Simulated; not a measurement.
**ZrNH2 (sextet): B2PLYP, RPA-PBE over vertical spin and charge gaps, def2-TZVPP**

How well do these functionals follow the top wave-function level for ZrNH2 (sextet) over vertical spin and charge gaps?

Program: an electronic-structure code, Gaussian basis. Level of theory: def2-TZVPP, all electrons in the functionals, frozen cores in the correlation of double hybrids and RPA. These are calculated values, not measurements.

To be run: B2PLYP, RPA-PBE, at charge 0, sextet; charge 0, quartet; charge 0, octet; charge 1, quintet; charge 1, septet.

10 further runs of the same task are left out: 5 for a known fault of the program, 5 set aside as unsound or not needed.

### Step 1. The system

The geometry is a PBE0/def2-TZVP stationary point (not a proven minimum). No spin-orbit coupling is included. Elements past krypton take def2 core potentials.

4 atoms, charge 0, spin multiplicity 6.

Atoms are counted from 1 here; the program's logs count them from 0.

Bond lengths: Zr1–N2 2.515 Å, N2–H3 1.024 Å, N2–H4 1.024 Å. Angles: Zr1–N2–H3 126.7°, Zr1–N2–H4 126.7°, H3–N2–H4 106.6°.

No dispersion term is added.

The geometry shown and the zero of energy belong to the point charge 0, sextet. The yardstick, UCCSD(T), and other wave-function levels (R restricted, U unrestricted, valence and pair active spaces) come from earlier runs.

### Step 2. B2PLYP, charge 0, sextet

Input file in.yaml:

```yaml
crystal:
  periodic: [false, false, false]
  atoms:
    - {symbol: Zr, position_ang: [0.000000, 0.000000, 0.387237]}
    - {symbol: N, position_ang: [0.000000, 0.000000, -2.127769]}
    - {symbol: H, position_ang: [0.000000, -0.821054, -2.739374]}
    - {symbol: H, position_ang: [0.000000, 0.821054, -2.739374]}
basis:
  gaussian: {orbitals: def2-TZVPP}
magnetization: {spin_polarized: true, initial_magnetization: 5}
hamiltonian: {xc: {name: B2PLYP}}
correlation: {electrons: outside_noble_gas}
```

Started as:

```
> dft run in.yaml --threads 2 --pin off --events-out ev --progress --plain --max-ram 15360MiB --backend cuda --devices 0, --max-vram 18GiB
```

The program printed:

```text
Functional definition: B2PLYP
  name "B2PLYP"
  cite "Grimme, J. Chem. Phys. 124, 034108 (2006) doi:10.1063/1.2148954"
  cite "Becke, Phys. Rev. A 38, 3098 (1988) doi:10.1103/PhysRevA.38.3098"
  cite "Lee, Yang & Parr, Phys. Rev. B 37, 785 (1988) doi:10.1103/PhysRevB.37.785"
  parameter a = 0.53
  parameter c = 0.27
  exchange = (1 - a)*b88_x + a*exact_x
  correlation = (1 - c)*lyp_c + c*(mp2_os + mp2_ss)
722 factors; integrals over basis functions are off by at most 1.3e-3 eV
mean field evaluation 1: about -2787.7935 eV, gradient 2.0e1 eV
mean field evaluation 2: about -2787.8318 eV, gradient 2.0e1 eV
mean field evaluation 4: about -2789.7341 eV, gradient 1.8e0 eV
mean field evaluation 8: about -2789.8025 eV, gradient 5.2e-1 eV
mean field evaluation 16: about -2789.8854 eV, gradient 1.5e-1 eV
mean field evaluation 32: about -2789.8925 eV, gradient 2.1e-4 eV
mean field evaluation 64: about -2789.9570 eV, gradient 2.1e-2 eV
mean field evaluation 96: about -2789.9561 eV, gradient 1.9e-1 eV
mean field evaluation 128: about -2789.8507 eV, gradient 2.2e0 eV
mean field -2789.95707829 eV, -102.5290315264 hartree, gradient 7.2e-10 eV, S^2 8.756599; 7 other end points of the search recorded, 0 dependent functions left out
5 core orbitals not correlated: weight in the atoms' cores, before any rotation towards them, 0.997 or more for the frozen orbitals, at most 0.002 for the correlated occupied ones
reference -2789.95721969 eV, -102.5290367226 hartree; 8, 3 occupied and 102, 107 virtual orbitals, 722 factors
second order -7.24921338 eV of doubles, -0.00000000 eV of singles
Total energy: -2791.91450730 eV, -102.6009657157 hartree
```

It took 11 s on 1 × H100 (card shared with other runs) with 2 threads of AMD EPYC 7R13, shared host; peak host memory 0.81 GiB.

From the report: ⟨S²⟩ of the determinant 8.757 (pure sextet: 8.75).

### Step 3. B2PLYP, charge 0, quartet

in.yaml: that of step 2 with these lines changed.

```diff
@@ -9,3 +9,3 @@
   gaussian: {orbitals: def2-TZVPP}
-magnetization: {spin_polarized: true, initial_magnetization: 5}
+magnetization: {spin_polarized: true, initial_magnetization: 3}
 hamiltonian: {xc: {name: B2PLYP}}
```

The command is unchanged.

The program printed (excerpt; [...] marks lines left out):

```text
Functional definition: B2PLYP
  name "B2PLYP"
  cite "Grimme, J. Chem. Phys. 124, 034108 (2006) doi:10.1063/1.2148954"
  cite "Becke, Phys. Rev. A 38, 3098 (1988) doi:10.1103/PhysRevA.38.3098"
  cite "Lee, Yang & Parr, Phys. Rev. B 37, 785 (1988) doi:10.1103/PhysRevB.37.785"
[...]
722 factors; integrals over basis functions are off by at most 1.3e-3 eV
[...]
mean field -2792.11902412 eV, -102.6084815700 hartree, gradient 8.2e-8 eV, S^2 3.755557; 8 other end points of the search recorded, 0 dependent functions left out
5 core orbitals not correlated: weight in the atoms' cores, before any rotation towards them, 0.999 or more for the frozen orbitals, at most 0.000 for the correlated occupied ones
reference -2792.11915371 eV, -102.6084863325 hartree; 7, 4 occupied and 103, 106 virtual orbitals, 722 factors
second order -9.17585300 eV of doubles, -0.00000000 eV of singles
Total energy: -2794.59663402 eV, -102.6995320547 hartree
```

It took 6 s on 1 × H100 (card shared with other runs) with 2 threads of AMD EPYC 7R13, shared host; peak host memory 0.81 GiB.

From the report: ⟨S²⟩ of the determinant 3.756 (pure quartet: 3.75).

From charge 0, sextet: -2.682 eV.

### Step 4. B2PLYP, charge 0, octet

in.yaml: that of step 3 with these lines changed.

```diff
@@ -9,3 +9,3 @@
   gaussian: {orbitals: def2-TZVPP}
-magnetization: {spin_polarized: true, initial_magnetization: 3}
+magnetization: {spin_polarized: true, initial_magnetization: 7}
 hamiltonian: {xc: {name: B2PLYP}}
```

Launched as before.

The program printed (excerpt; [...] marks lines left out):

```text
Functional definition: B2PLYP
  name "B2PLYP"
  cite "Grimme, J. Chem. Phys. 124, 034108 (2006) doi:10.1063/1.2148954"
  cite "Becke, Phys. Rev. A 38, 3098 (1988) doi:10.1103/PhysRevA.38.3098"
  cite "Lee, Yang & Parr, Phys. Rev. B 37, 785 (1988) doi:10.1103/PhysRevB.37.785"
[...]
722 factors; integrals over basis functions are off by at most 1.3e-3 eV
[...]
a density is far from that of the atoms, so the factors are made again for it
739 factors; integrals over basis functions are off by at most 1.3e-3 eV
[...]
mean field -2781.52606063 eV, -102.2191973421 hartree, gradient 5.5e-6 eV, S^2 15.756152; 9 other end points of the search recorded, 0 dependent functions left out
5 core orbitals not correlated: weight in the atoms' cores, before any rotation towards them, 0.987 or more for the frozen orbitals, at most 0.011 for the correlated occupied ones
reference -2781.52620066 eV, -102.2192024880 hartree; 9, 2 occupied and 101, 108 virtual orbitals, 739 factors
second order -6.04058609 eV of doubles, -0.00000000 eV of singles
Total energy: -2783.15715890 eV, -102.2791390980 hartree
```

It took 12 s on 1 × H100 (card shared with other runs) with 2 threads of AMD EPYC 7R13, shared host; peak host memory 0.84 GiB.

From the report: ⟨S²⟩ of the determinant 15.756 (pure octet: 15.75).

From charge 0, sextet: +8.757 eV.

### Step 5. B2PLYP, charge 1, quintet

in.yaml: that of step 4 with these lines changed.

```diff
@@ -9,3 +9,4 @@
   gaussian: {orbitals: def2-TZVPP}
-magnetization: {spin_polarized: true, initial_magnetization: 7}
+total_charge: 1
+magnetization: {spin_polarized: true, initial_magnetization: 4}
 hamiltonian: {xc: {name: B2PLYP}}
```

Same command.

The program printed (excerpt; [...] marks lines left out):

```text
Functional definition: B2PLYP
  name "B2PLYP"
  cite "Grimme, J. Chem. Phys. 124, 034108 (2006) doi:10.1063/1.2148954"
  cite "Becke, Phys. Rev. A 38, 3098 (1988) doi:10.1103/PhysRevA.38.3098"
  cite "Lee, Yang & Parr, Phys. Rev. B 37, 785 (1988) doi:10.1103/PhysRevB.37.785"
[...]
722 factors; integrals over basis functions are off by at most 1.3e-3 eV
[...]
mean field -2785.42366190 eV, -102.3624315469 hartree, gradient 2.9e-10 eV, S^2 6.006937; 9 other end points of the search recorded, 0 dependent functions left out
5 core orbitals not correlated: weight in the atoms' cores, before any rotation towards them, 0.999 or more for the frozen orbitals, at most 0.001 for the correlated occupied ones
reference -2785.42379945 eV, -102.3624366017 hartree; 7, 3 occupied and 103, 107 virtual orbitals, 722 factors
second order -6.63191070 eV of doubles, -0.00000000 eV of singles
Total energy: -2787.21441534 eV, -102.4282405219 hartree
```

It took 15 s on 1 × H100 (card shared with other runs) with 2 threads of AMD EPYC 7R13, shared host; peak host memory 0.81 GiB.

From the report: ⟨S²⟩ of the determinant 6.007 (pure quintet: 6.00).

From charge 0, sextet: +4.700 eV.

### Step 6. B2PLYP, charge 1, septet

in.yaml: that of step 5 with these lines changed.

```diff
@@ -10,3 +10,3 @@
 total_charge: 1
-magnetization: {spin_polarized: true, initial_magnetization: 4}
+magnetization: {spin_polarized: true, initial_magnetization: 6}
 hamiltonian: {xc: {name: B2PLYP}}
```

The command is unchanged.

The program printed (excerpt; [...] marks lines left out):

```text
Functional definition: B2PLYP
  name "B2PLYP"
  cite "Grimme, J. Chem. Phys. 124, 034108 (2006) doi:10.1063/1.2148954"
  cite "Becke, Phys. Rev. A 38, 3098 (1988) doi:10.1103/PhysRevA.38.3098"
  cite "Lee, Yang & Parr, Phys. Rev. B 37, 785 (1988) doi:10.1103/PhysRevB.37.785"
[...]
722 factors; integrals over basis functions are off by at most 1.3e-3 eV
[...]
mean field -2777.39548483 eV, -102.0674014813 hartree, gradient 1.1e-9 eV, S^2 12.007374; 6 other end points of the search recorded, 0 dependent functions left out
5 core orbitals not correlated: weight in the atoms' cores, before any rotation towards them, 0.968 or more for the frozen orbitals, at most 0.029 for the correlated occupied ones
reference -2777.39563009 eV, -102.0674068194 hartree; 8, 2 occupied and 102, 108 virtual orbitals, 722 factors
second order -5.50302977 eV of doubles, -0.00000000 eV of singles
Total energy: -2778.88144813 eV, -102.1220096252 hartree
```

Wall time 3.4 s (1 × H100 (card shared with other runs) with 2 threads of AMD EPYC 7R13, shared host); peak host memory 0.81 GiB.

From the report: ⟨S²⟩ of the determinant 12.007 (pure septet: 12.00).

From charge 0, sextet: +13.033 eV.

### Step 7. RPA-PBE, charge 0, sextet

in.yaml: that of step 6 with these lines changed.

```diff
@@ -9,5 +9,4 @@
   gaussian: {orbitals: def2-TZVPP}
-total_charge: 1
-magnetization: {spin_polarized: true, initial_magnetization: 6}
-hamiltonian: {xc: {name: B2PLYP}}
-correlation: {electrons: outside_noble_gas}
+magnetization: {spin_polarized: true, initial_magnetization: 5}
+hamiltonian: {xc: {name: PBE}}
+correlation: {method: rpa, electrons: outside_noble_gas}
```

The command is unchanged.

The program printed (excerpt; [...] marks lines left out):

```text
Functional definition: PBE
  name "PBE"
  cite "Perdew, Burke & Ernzerhof, Phys. Rev. Lett. 77, 3865 (1996) doi:10.1103/PhysRevLett.77.3865"
  parent pbe
[...]
722 factors; integrals over basis functions are off by at most 1.3e-3 eV
[...]
mean field -2795.99142790 eV, -102.7507897842 hartree, gradient 9.1e-10 eV, S^2 8.753289; 8 other end points of the search recorded, 0 dependent functions left out
5 core orbitals not correlated: weight in the atoms' cores, before any rotation towards them, 0.999 or more for the frozen orbitals, at most 0.001 for the correlated occupied ones
reference -2776.13726983 eV, -102.0211629327 hartree; 8, 3 occupied and 102, 107 virtual orbitals, 722 factors
Total energy: -2788.29199470 eV, -102.4678408330 hartree
```

Wall time 6.5 s (1 × H100 (card shared with other runs) with 2 threads of AMD EPYC 7R13, shared host); peak host memory 0.89 GiB.

From the report: ⟨S²⟩ of the determinant 8.753 (pure sextet: 8.75).

### Step 8. RPA-PBE, charge 0, quartet

in.yaml: that of step 7 with these lines changed.

```diff
@@ -9,3 +9,3 @@
   gaussian: {orbitals: def2-TZVPP}
-magnetization: {spin_polarized: true, initial_magnetization: 5}
+magnetization: {spin_polarized: true, initial_magnetization: 3}
 hamiltonian: {xc: {name: PBE}}
```

Same command.

The program printed (excerpt; [...] marks lines left out):

```text
Functional definition: PBE
  name "PBE"
  cite "Perdew, Burke & Ernzerhof, Phys. Rev. Lett. 77, 3865 (1996) doi:10.1103/PhysRevLett.77.3865"
  parent pbe
[...]
722 factors; integrals over basis functions are off by at most 1.3e-3 eV
[...]
mean field -2798.57921117 eV, -102.8458890652 hartree, gradient 1.9e-6 eV, S^2 3.781029; 27 other end points of the search recorded, 0 dependent functions left out
5 core orbitals not correlated: weight in the atoms' cores, before any rotation towards them, 1.000 or more for the frozen orbitals, at most 0.000 for the correlated occupied ones
reference -2777.17673518 eV, -102.0593625799 hartree; 7, 4 occupied and 103, 106 virtual orbitals, 722 factors
Total energy: -2790.80010585 eV, -102.5600122177 hartree
```

It took 18 s on 1 × H100 (card shared with other runs) with 2 threads of AMD EPYC 7R13, shared host; peak host memory 0.87 GiB.

From the report: ⟨S²⟩ of the determinant 3.781 (pure quartet: 3.75).

From charge 0, sextet: -2.508 eV.

### Step 9. RPA-PBE, charge 0, octet

in.yaml: that of step 8 with these lines changed.

```diff
@@ -9,3 +9,3 @@
   gaussian: {orbitals: def2-TZVPP}
-magnetization: {spin_polarized: true, initial_magnetization: 3}
+magnetization: {spin_polarized: true, initial_magnetization: 7}
 hamiltonian: {xc: {name: PBE}}
```

The command is unchanged.

The program printed (excerpt; [...] marks lines left out):

```text
Functional definition: PBE
  name "PBE"
  cite "Perdew, Burke & Ernzerhof, Phys. Rev. Lett. 77, 3865 (1996) doi:10.1103/PhysRevLett.77.3865"
  parent pbe
[...]
722 factors; integrals over basis functions are off by at most 1.3e-3 eV
[...]
mean field -2787.50878703 eV, -102.4390584820 hartree, gradient 3.2e-6 eV, S^2 15.752929; 7 other end points of the search recorded, 0 dependent functions left out
5 core orbitals not correlated: weight in the atoms' cores, before any rotation towards them, 0.993 or more for the frozen orbitals, at most 0.005 for the correlated occupied ones
reference -2767.93464541 eV, -101.7197220453 hartree; 9, 2 occupied and 101, 108 virtual orbitals, 722 factors
Total energy: -2779.59845515 eV, -102.1483591474 hartree
```

Run time: 6 s. Hardware: 1 × H100 (card shared with other runs) with 2 threads of AMD EPYC 7R13, shared host; peak host memory 0.89 GiB.

From the report: ⟨S²⟩ of the determinant 15.753 (pure octet: 15.75).

From charge 0, sextet: +8.694 eV.

### Step 10. RPA-PBE, charge 1, quintet

in.yaml: that of step 9 with these lines changed.

```diff
@@ -9,3 +9,4 @@
   gaussian: {orbitals: def2-TZVPP}
-magnetization: {spin_polarized: true, initial_magnetization: 7}
+total_charge: 1
+magnetization: {spin_polarized: true, initial_magnetization: 4}
 hamiltonian: {xc: {name: PBE}}
```

Launched as before.

The program printed (excerpt; [...] marks lines left out):

```text
Functional definition: PBE
  name "PBE"
  cite "Perdew, Burke & Ernzerhof, Phys. Rev. Lett. 77, 3865 (1996) doi:10.1103/PhysRevLett.77.3865"
  parent pbe
[...]
722 factors; integrals over basis functions are off by at most 1.3e-3 eV
[...]
mean field -2790.83056851 eV, -102.5611317000 hartree, gradient 1.1e-10 eV, S^2 6.003387; 9 other end points of the search recorded, 0 dependent functions left out
5 core orbitals not correlated: weight in the atoms' cores, before any rotation towards them, 0.999 or more for the frozen orbitals, at most 0.000 for the correlated occupied ones
reference -2772.11061907 eV, -101.8731862468 hartree; 7, 3 occupied and 103, 107 virtual orbitals, 722 factors
Total energy: -2783.19250891 eV, -102.2804381869 hartree
```

Wall time 14 s (1 × H100 (card shared with other runs) with 2 threads of AMD EPYC 7R13, shared host); peak host memory 0.88 GiB.

From the report: ⟨S²⟩ of the determinant 6.003 (pure quintet: 6.00).

From charge 0, sextet: +5.099 eV.

### Step 11. RPA-PBE, charge 1, septet

in.yaml: that of step 10 with these lines changed.

```diff
@@ -10,3 +10,3 @@
 total_charge: 1
-magnetization: {spin_polarized: true, initial_magnetization: 4}
+magnetization: {spin_polarized: true, initial_magnetization: 6}
 hamiltonian: {xc: {name: PBE}}
```

Same command.

The program printed (excerpt; [...] marks lines left out):

```text
Functional definition: PBE
  name "PBE"
  cite "Perdew, Burke & Ernzerhof, Phys. Rev. Lett. 77, 3865 (1996) doi:10.1103/PhysRevLett.77.3865"
  parent pbe
[...]
722 factors; integrals over basis functions are off by at most 1.3e-3 eV
[...]
mean field -2782.90335945 eV, -102.2698121402 hartree, gradient 4.4e-9 eV, S^2 12.003835; 10 other end points of the search recorded, 0 dependent functions left out
5 core orbitals not correlated: weight in the atoms' cores, before any rotation towards them, 0.991 or more for the frozen orbitals, at most 0.008 for the correlated occupied ones
reference -2764.67930353 eV, -101.6000904378 hartree; 8, 2 occupied and 102, 108 virtual orbitals, 722 factors
Total energy: -2774.94187216 eV, -101.9772328788 hartree
```

It took 9.6 s on 1 × H100 (card shared with other runs) with 2 threads of AMD EPYC 7R13, shared host; peak host memory 0.88 GiB.

From the report: ⟨S²⟩ of the determinant 12.004 (pure septet: 12.00).

From charge 0, sextet: +13.350 eV.

### Step 12. Against the wave-function levels

No level is safe as a reference over these points; UCCSD(T) serves as a yardstick only. It comes from earlier runs at the same points. Energies in eV, counted from charge 0, sextet; blanks weren't run or aren't comparable.

```tsv
level	sextet to quartet	sextet to octet	ionisation to the quintet cation	ionisation to the septet cation
UCCSD(T)	-2.699	8.655	4.622	12.902
B2PLYP	-2.682	8.757	4.700	13.033
RPA-PBE	-2.508	8.694	5.099	13.350
```

Largest miss and mean time a point (UCCSD(T) took 26 s a point; shared hosts):

```tsv
level	largest miss (eV)	where	time a point
B2PLYP	+0.131	ionisation to the septet cation	9.4 s
RPA-PBE	+0.477	ionisation to the quintet cation	11 s
```

### Step 13. Results

| quantity | value |
| --- | --- |
| sextet to quartet, UCCSD(T) | -2.699 eV |
| sextet to octet, UCCSD(T) | 8.655 eV |
| ionisation to the quintet cation, UCCSD(T) | 4.622 eV |
| ionisation to the septet cation, UCCSD(T) | 12.902 eV |
| largest miss, B2PLYP | +0.131 eV (ionisation to the septet cation) |
| largest miss, RPA-PBE | +0.477 eV (ionisation to the quintet cation) |

What this shows: Of the functionals, B2PLYP keep the smallest largest miss at the points compared (at most 0.131 eV) and RPA-PBE strays most (0.477 eV, at ionisation to the quintet cation). Functionals and the yardstick converge differently with the basis, so part of each miss in def2-TZVPP is the basis. The yardstick itself may be off where one determinant is a poor start.
